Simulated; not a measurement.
# Ta2N: a test of stability by relaxation, part 2 of 2

Aim: for Ta2N, disturb the structure and relax it again.

DFT PBE, scalar-relativistic, plane waves, PAW.

## Step 6: Relaxation of the disturbed structure

Contents of input.yaml:

```yaml
crystal:
  lattice:
    - [3.0915690586, 0.0101774345, -0.0169547852]
    - [-1.5369706125, 2.7032049656, 0.0142096004]
    - [-0.0266906347, 0.0104197644, 4.9096894267]
  atoms:
    - { symbol: Ta, position: [0.6697428115, 0.3394114503, 0.7405265564] }
    - { symbol: Ta, position: [0.3356813284, 0.6551198016, 0.258456046] }
    - { symbol: "N", position: [-0.0054241399, 0.0054687482, 0.0010173976] }
basis:
  ecutwfc: 420
kpoints:
  mp_grid: { grid: [12, 12, 8] }
hamiltonian:
  xc: pbe
scf:
  occupations: { method: gaussian, width: 0.15 }
output:
  forces: true
  stress: true
  eigenvalues: true
relax:
  adjacent_minimum: "off"
  f_tol: 0.01
  max_steps: 80
```

The run is started by

```sh
dft run input.yaml --threads 1 --pin off --max-ram 2560MiB --backend cpu --events-out ev --progress --plain --runs-dir out
```

The log of the run:

```text
Warning: output.stress: scf.convergence.dr2_threshold = 1e-7 eV (the SCF's general default) is looser than the 3e-10 eV advised for a printed stress (1e-10 eV for each atom of the cell: 3). What an SCF threshold leaves in a stress goes as its square root, and in the free energy as the threshold itself, and one threshold admits the most on a small cell: of the crystals measured, under no hybrid functional and no lock of the moments, on runs that ended without the residual-converged pass, on stresses that held no estimate of that error, the worst erred by over 100 MPa in a component at 1e-7 eV an atom and by under 5 at 1e-10. Every solve of this run answers to scf.convergence.dr2_threshold, and the tensor of one is reported: a single SCF on the reported geometry and on this run's grids (its basis.xc_grid and basis.ecutrho_ratio typed), with scf.convergence.dr2_threshold at 3e-10 eV or tighter, prints it and tightens no other solve. Else set scf.convergence.dr2_threshold to 3e-10 eV or tighter. The threshold is an SCF's pass mark: one that does not reach it within its budget of iterations ends unconverged, or closes short of it on a stop that the run arms, and scf.convergence.dr2_threshold's page says what that costs each kind of run
Warning: RAYON_NUM_THREADS=1 ignored (pool sized by the plan → 1); use --threads N
Engine: dft, aarch64-unknown-linux-gnu
Pseudopotentials: kind: paw
Pseudopotential: Ta, paw, valence charge 13, recommended cutoff 420 eV (normal), Ta.paw
Pseudopotential: N, paw, valence charge 5, recommended cutoff 420 eV (normal), N.paw
Functional definition: PBE
  parameter kappa = 0.804
  parameter beta = 0.06672455060314922
  exchange = pbe_x(kappa = kappa, mu = beta*pi^2/3)
  correlation = pbe_c(beta = beta)
Crystal: 3 atoms, lattice volume = 41.106 Å³
Basis set: ecut = 420 eV, 793 PW (Γ), exchange–correlation on 48×48×72 points (8 copies of the dense FFT grid, shifted against one another)
Bands: 20, of which v1, the nominal top of the filled ones, is band 16 counted from 1 (15 counted from 0)
Symmetry: 1 space group operations
Space group: P1 (ITA 1), of the structure as read, at distance tolerance 3.5e-5 Å
k-points: 580 of 1152 (time reversal used)
Non-local potential: Ta, projectors of the file, l = 0: 3, l = 1: 2, l = 2: 2, l = 3: 1
Non-local potential: N, projectors of the file, l = 0: 2, l = 1: 2, l = 2: 1
PAW form: soft (Blöchl's): semilocal exchange-correlation on the pseudo side does not see the compensation charge
PAW one-centre angular grid: Ta, 590 points (default); XC on 64 Gauss nodes
PAW one-centre angular grid: N, 110 points (default); XC on 64 Gauss nodes
Initial density: superposition of atomic densities (neutral atoms: chi_scale 0, normalization atom), corrected by the library's trained network
Initial wavefunctions: pseudopotential atomic-orbital guess
Functional: x = pbe(κ = 0.804, μ = 0.2195149727645171), c = pbe(β = 0.06672455060314922)
SCF iter   1: F=—  HF=-20250.884430 eV  |F-HF|=—  |Δ(HF+E_count)|=         —  Δρ=5.08e-3  dr2=9.51e-3  ethr=1.77e-3  ⟨swp⟩=5.0  Hψ=50756  notcnv=0
preconditioner: auto → Kerker (q_TF=auto, 2.603 Å⁻¹)  [metal: Δε(μ)=0.002 eV  Ē_g=8.238 eV  σ=0.150 eV  W_gap=0.01  n_scr=10 (ndim 8)  ℏωp=22.4 eV  f_vac=0.000  D(μ)=1.44/eV (n_scr^D=8)]
SCF iter   2: F=—  HF=-20250.883292 eV  |F-HF|=—  |Δ(HF+E_count)|=   1.14e-3  Δρ=3.15e-3  dr2=4.04e-3  ethr=3.07e-5  ⟨swp⟩=1.0  Hψ=16255  notcnv=0
SCF iter   3: F=—  HF=-20250.882774 eV  |F-HF|=—  |Δ(HF+E_count)|=   5.18e-4  Δρ=5.34e-4  dr2=2.10e-4  ethr=1.30e-5  ⟨swp⟩=2.0  Hψ=13844  notcnv=0
SCF iter   4: F=—  HF=-20250.882744 eV  |F-HF|=—  |Δ(HF+E_count)|=   2.99e-5  Δρ=2.51e-4  dr2=1.97e-5  ethr=6.78e-7  ⟨swp⟩=2.0  Hψ=15481  notcnv=0
iter 5 did not close the SCF: its close was put off for the readings that it lacked (scf_convergence_deferred on its scf_iter line)
SCF iter   5: F=-20250.882741 eV  HF=-20250.882742 eV  |F-HF|=1.05e-6  |Δ(HF+E_count)|=   2.34e-6  Δρ=4.93e-5  dr2=1.48e-6  ethr=6.34e-8  ⟨swp⟩=2.0  Hψ=15843  notcnv=0
SCF iter   6: F=-20250.882742 eV  HF=-20250.882742 eV  |F-HF|=3.24e-8  |Δ(HF+E_count)|=   1.67e-7  Δρ=1.56e-5  dr2=8.29e-8  ethr=4.78e-9  ⟨swp⟩=3.8  Hψ=40482  notcnv=0
SCF 1 converged in 6 iterations: F = -20250.882742 eV  dr2 = 8.29e-8
relax step   1: F+E_penalty+E_count = -20250.88274151 eV  Δ(F+E_penalty+E_count) = +0.000e0 eV  max|allowed force component| = 5.665e-1 eV/Å  Δτ_max = 0.0000 Å  (6 SCF iters, dr2 threshold 2.50e-6 eV, accepted)
Initial density: handed on by an earlier stage of this run
Initial wavefunctions: those handed on with the density
iter 1 solved again at ethr=1.83e-4 eV; its pass at ethr=3.10e-3 eV (dr2=5.66e-2 eV) is discarded
SCF iter   1: F=—  HF=-20250.912887 eV  |F-HF|=—  |Δ(HF+E_count)|=         —  Δρ=6.77e-3  dr2=5.63e-2  ethr=1.83e-4  ⟨swp⟩=1.0  Hψ=46208  notcnv=0  defer=119
preconditioner: auto → Kerker (q_TF=auto, 2.603 Å⁻¹)  [metal: Δε(μ)=0.006 eV  Ē_g=8.395 eV  σ=0.150 eV  W_gap=0.02  n_scr=10 (ndim 8)  ℏωp=22.4 eV  f_vac=0.000  D(μ)=1.13/eV (n_scr^D=2)]
SCF iter   2: F=—  HF=-20250.905100 eV  |F-HF|=—  |Δ(HF+E_count)|=   7.79e-3  Δρ=3.65e-3  dr2=1.96e-2  ethr=1.81e-4  ⟨swp⟩=1.1  Hψ=11676  notcnv=0  defer=119
SCF iter   3: F=—  HF=-20250.900628 eV  |F-HF|=—  |Δ(HF+E_count)|=   4.47e-3  Δρ=1.83e-3  dr2=3.83e-3  ethr=6.33e-5  ⟨swp⟩=2.1  Hψ=14652  notcnv=0  defer=119
SCF iter   4: F=—  HF=-20250.899789 eV  |F-HF|=—  |Δ(HF+E_count)|=   8.38e-4  Δρ=4.17e-4  dr2=4.11e-5  ethr=1.24e-5  ⟨swp⟩=2.0  Hψ=15706  notcnv=0  defer=119
SCF iter   5: F=-20250.899784 eV  HF=-20250.899784 eV  |F-HF|=7.37e-7  |Δ(HF+E_count)|=   4.93e-6  Δρ=6.07e-5  dr2=1.51e-6  ethr=6.47e-8  ⟨swp⟩=7.4  Hψ=52247  notcnv=0
SCF 2 converged in 5 iterations: F = -20250.899784 eV  dr2 = 1.51e-6
relax step   2: F+E_penalty+E_count = -20250.89978364 eV  Δ(F+E_penalty+E_count) = -1.704e-2 eV  max|allowed force component| = 3.944e-1 eV/Å  Δτ_max = 0.0425 Å  (5 SCF iters, dr2 threshold 2.01e-5 eV, accepted)
SCF iter   1: F=—  HF=-20250.908489 eV  |F-HF|=—  |Δ(HF+E_count)|=         —  Δρ=2.23e-3  dr2=6.33e-3  ethr=1.83e-4  ⟨swp⟩=2.0  Hψ=23831  notcnv=0  defer=56
preconditioner: auto → Kerker (q_TF=auto, 2.603 Å⁻¹)  [metal: Δε(μ)=0.001 eV  Ē_g=8.302 eV  σ=0.150 eV  W_gap=0.00  n_scr=10 (ndim 8)  ℏωp=22.4 eV  f_vac=0.000  D(μ)=1.23/eV (n_scr^D=4)]
SCF iter   2: F=—  HF=-20250.907669 eV  |F-HF|=—  |Δ(HF+E_count)|=   8.20e-4  Δρ=1.21e-3  dr2=2.20e-3  ethr=2.04e-5  ⟨swp⟩=1.0  Hψ=16241  notcnv=0  defer=50
SCF iter   3: F=—  HF=-20250.907163 eV  |F-HF|=—  |Δ(HF+E_count)|=   5.06e-4  Δρ=6.13e-4  dr2=4.48e-4  ethr=7.10e-6  ⟨swp⟩=2.1  Hψ=14806  notcnv=0  defer=50
SCF iter   4: F=—  HF=-20250.907063 eV  |F-HF|=—  |Δ(HF+E_count)|=   1.00e-4  Δρ=1.32e-4  dr2=4.21e-6  ethr=1.45e-6  ⟨swp⟩=2.0  Hψ=15561  notcnv=0  defer=50
SCF iter   5: F=-20250.907063 eV  HF=-20250.907063 eV  |F-HF|=3.36e-8  |Δ(HF+E_count)|=   3.86e-7  Δρ=1.76e-5  dr2=1.21e-7  ethr=1.36e-8  ⟨swp⟩=6.7  Hψ=50039  notcnv=0
SCF 3 converged in 5 iterations: F = -20250.907063 eV  dr2 = 1.21e-7
relax step   3: F+E_penalty+E_count = -20250.90706292 eV  Δ(F+E_penalty+E_count) = -7.279e-3 eV  max|allowed force component| = 1.401e-1 eV/Å  Δτ_max = 0.0142 Å  (5 SCF iters, dr2 threshold 9.72e-6 eV, accepted)
SCF iter   1: F=—  HF=-20250.908883 eV  |F-HF|=—  |Δ(HF+E_count)|=         —  Δρ=1.44e-3  dr2=6.71e-4  ethr=1.71e-4  ⟨swp⟩=2.0  Hψ=23714  notcnv=0  defer=65
preconditioner: auto → Kerker (q_TF=auto, 2.603 Å⁻¹)  [metal: Δε(μ)=0.005 eV  Ē_g=8.303 eV  σ=0.150 eV  W_gap=0.02  n_scr=10 (ndim 8)  ℏωp=22.4 eV  f_vac=0.000  D(μ)=1.23/eV (n_scr^D=4)]
SCF iter   2: F=—  HF=-20250.908834 eV  |F-HF|=—  |Δ(HF+E_count)|=   4.93e-5  Δρ=8.26e-4  dr2=2.39e-4  ethr=2.17e-6  ⟨swp⟩=2.0  Hψ=18292  notcnv=0  defer=63
SCF iter   3: F=—  HF=-20250.908782 eV  |F-HF|=—  |Δ(HF+E_count)|=   5.17e-5  Δρ=2.06e-4  dr2=2.73e-5  ethr=7.72e-7  ⟨swp⟩=2.0  Hψ=15753  notcnv=0  defer=63
SCF iter   4: F=-20250.908776 eV  HF=-20250.908777 eV  |F-HF|=9.74e-7  |Δ(HF+E_count)|=   4.69e-6  Δρ=6.93e-5  dr2=1.71e-6  ethr=8.00e-9  ⟨swp⟩=5.0  Hψ=56972  notcnv=0
SCF 4 converged in 4 iterations: F = -20250.908776 eV  dr2 = 1.71e-6
relax step   4: F+E_penalty+E_count = -20250.90877618 eV  Δ(F+E_penalty+E_count) = -1.713e-3 eV  max|allowed force component| = 7.991e-3 eV/Å  Δτ_max = 0.0138 Å  (4 SCF iters, dr2 threshold 2.48e-6 eV, accepted)
iter 1 solved again at ethr=5.51e-9 eV; its pass at ethr=3.10e-3 eV (dr2=1.71e-6 eV) is discarded
SCF iter   1: F=—  HF=-20250.908768 eV  |F-HF|=—  |Δ(HF+E_count)|=         —  Δρ=6.93e-5  dr2=1.71e-6  ethr=5.51e-9  ⟨swp⟩=1.0  Hψ=37120  notcnv=0
preconditioner: auto → Kerker (q_TF=auto, 2.603 Å⁻¹)  [metal: Δε(μ)=0.005 eV  Ē_g=8.306 eV  σ=0.150 eV  W_gap=0.02  n_scr=10 (ndim 8)  ℏωp=22.4 eV  f_vac=0.000  D(μ)=1.23/eV (n_scr^D=4)]
SCF iter   2: F=—  HF=-20250.908777 eV  |F-HF|=—  |Δ(HF+E_count)|=   8.86e-6  Δρ=4.07e-5  dr2=7.99e-7  ethr=5.51e-9  ⟨swp⟩=1.0  Hψ=11471  notcnv=0
SCF iter   3: F=-20250.908777 eV  HF=-20250.908777 eV  |F-HF|=1.69e-8  |Δ(HF+E_count)|=   1.68e-7  Δρ=6.99e-6  dr2=2.47e-8  ethr=3.23e-10  ⟨swp⟩=3.9  Hψ=46991  notcnv=0
SCF 5 converged in 3 iterations: F = -20250.908777 eV  dr2 = 2.47e-8
relax step   5: F+E_penalty+E_count = -20250.90877680 eV  Δ(F+E_penalty+E_count) = -6.205e-7 eV  max|allowed force component| = 7.884e-3 eV/Å  Δτ_max = 0.0000 Å  (3 SCF iters, accepted)
SCF converged after 3 iterations
Free energy (F): -20250.908777 eV
Harris-Foulkes:  -20250.908777 eV  (|F-HF|=1.69e-8)
Internal energy: -20250.894932 eV  (E = F + TS)
E sigma→0 (E₀):  -20250.901854 eV
Entropy (-TS):   -0.013845 eV (-4.615 meV/atom)
Fermi energy:    19.449128 eV
--- Per-component energies (eV) ---
  E_band       = -184.310601
  E_kinetic    = 863.360007
  E_local      = -1260.265179  (includes V_loc(G=0)·N_el)
  E_nonlocal   = 73.309744
  E_hartree    = 435.022577
  E_xc         = -497.793583
  E_vxc        = -485.591346  (∫ρ·V_xc dr)
  E_paw        = -16920.436541  (= ΣΔE_a)
  E_vpaw       = -245.170955  (= ΣTr[D̂ρ^β])
  E_aug_tail   = 0.000405  (compensation charges beyond the density's cutoff)
  E_ewald      = -2944.092363
  E_smearing   = -0.013845  (= −TS)
  E_closure    = 0.000000  (closes the sum)
  Σ components = -20250.908777   (vs F -20250.908777, Δ=0.00e0)
--- Forces (eV/Å), atoms counted from 1 ---
  atom   1  Ta    -0.00627954     0.00788506     0.00071154
  atom   2  Ta     0.00669692    -0.00738372    -0.00070470
  atom   3  N     -0.00042401    -0.00049707    -0.00003048
  max |Σ_I F_I| component: 2.36e-5 eV/Å
--- Stress (GPa, compression-positive) ---
       -0.461030      -1.471314       1.640929
       -1.471314      -4.158650      -1.058141
        1.640930      -1.058143      -3.535373
  P = ⅓ Tr σ = -2.7184 GPa (-27.184 kbar)
--- Band table (eV; the first three rows and the last of 580) ---
  k-point 0: bands = ["-49.1556", "-49.0836", "-16.1733", "-15.4727", "-15.4560", "-15.3606", "-15.3368", "-15.2482", "2.0682", "11.0917", "13.4319", "13.5163", "14.4770", "18.7388", "19.1155", "19.3606", "19.7387", "19.7878", "19.8373", "20.5546"]
  k-point 1: bands = ["-49.1529", "-49.0863", "-16.1407", "-15.4685", "-15.4518", "-15.3648", "-15.3414", "-15.2855", "2.0982", "10.9872", "13.4062", "13.4901", "14.6811", "18.4361", "18.9534", "19.1802", "19.9120", "19.9511", "20.0779", "20.8563"]
  k-point 2: bands = ["-49.1451", "-49.0941", "-16.0471", "-15.4566", "-15.4400", "-15.3923", "-15.3768", "-15.3521", "2.1719", "10.7580", "13.3469", "13.4295", "15.2127", "17.9168", "18.6311", "18.8492", "20.3857", "20.4425", "20.5984", "21.3914"]
  k-point 579: bands = ["-49.0837", "-49.0811", "-16.1441", "-16.1015", "-15.5653", "-15.5501", "-15.5014", "-15.4520", "2.8569", "11.0103", "12.7959", "13.3576", "16.1836", "17.3191", "17.4250", "19.1788", "20.1994", "22.8023", "23.0302", "23.4652"]
--- Relaxed structure (5 steps of the walk, 5 accepted, 0 SCFs on fresh bases) ---
  F+E_penalty+E_count = -20250.90877680 eV   max|allowed force component| = 7.884e-3 eV/Å
  atoms:
    - { symbol: Ta, position: [0.6648443431605066, 0.33458726626746416, 0.7459248193108188] }
    - { symbol: Ta, position: [0.3351430103126736, 0.6654025083358474, 0.25407501466939264] }
    - { symbol: N, position: [1.264652681986513e-5, 1.02254966884768e-5, 1.660197885435557e-7] }
```

Wall time 3.2 min (1 thread of Arm Neoverse V2, shared host); peak memory 0.74 GiB.

Relaxation path:

```
step  energy from step 1 (eV/cell)  largest force component (eV/Å)
   1                        0.0000                          0.5665
   2                       -0.0170                          0.3945
   3                       -0.0243                          0.1401
   4                       -0.0260                          0.0080
   5                       -0.0260                          0.0079
```

Step 1 is the start.

## Step 7: Results

This closing draws on all 2 parts.

| quantity | value |
| --- | --- |
| cost of the disturbance | 12.2 meV/atom |
| end of the relaxation, from the reference | +3.5 meV/atom |
| final space group | C2/m (tolerance 0.05 Å; reference P-3m1) |
| step 5, run with mp_grid.grid [15, 15, 10], mixing.algorithm broyden, mixing.beta 0.05 (against step 4) | -0.9 meV/atom; the largest force goes from 0.60 to 0.57 eV/Å |

What this shows: It ends 3.5 meV/atom above the reference, since the strained cell was held fixed. Spin-orbit coupling is left out for Ta. Spin polarisation is off in the runs that give these values; a magnetic solution could lie lower.
